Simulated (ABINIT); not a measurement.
Input of an ABINIT 10.8.3 (patched build) run:

Contents of run.abi:

```
# Pseudopotentials
pp_dirpath "./"
pseudos "Pt.GGA_PBE-JTH.xml, In.GGA_PBE-JTH.xml"

# Structure
acell 8.8788799438 8.8788799438 8.8788799438
rprim
     0.3367974354     0.1944500900     0.9212798978
    -0.3367974354     0.1944500900     0.9212798978
     0.0000000000    -0.3889001800     0.9212798978
ntypat 2
znucl 78 49
natom 2
typat 1 2
xred
    -0.0301390000     0.0213810000     0.0076290000
     0.4772550000     0.5199820000     0.5063540000
chkprim 0
chksymtnons 0
tolsym 1.0e-6

# Plane-wave basis
ecut 22.0
pawecutdg 44.0
pawxcdev 0

# k points
kptopt 1
ngkpt 10 10 10
nshiftk 1
shiftk 0.0 0.0 0.0

# Exchange and correlation
ixc 11

# Bands and occupations
nband 16
occopt 3
tsmear 0.05 eV

# SCF cycle
nstep 100
tolvrs 1.0e-9

# Output
iomode 3
prtwf 0
prtden 0
prteig 0
prtebands 0
```

Potentials or basis: JTH PAW PBE v2.0.

The run is started by

```console
$ abinit run.abi > log 2>&1
```

**Question.** Estimate the largest force.

**Answer.** 0.171 eV/Å.

**Question.** Estimate the band gap on the k mesh.

**Answer.** None (metal or under the smearing width).

**Question.** Estimate the pressure.

**Answer.** -0.5 GPa.

Forces in eV/Å, atoms in the order of the input:
```
Pt   0.033  0.019  0.167
In  -0.033 -0.019 -0.167
```

The run has no spin-orbit coupling, so splittings on Pt are missing.

Timing: the PBE single point behind this (2 atoms in its input) took 16 min of wall time on one thread of Arm Neoverse V1. The host was shared with other jobs.
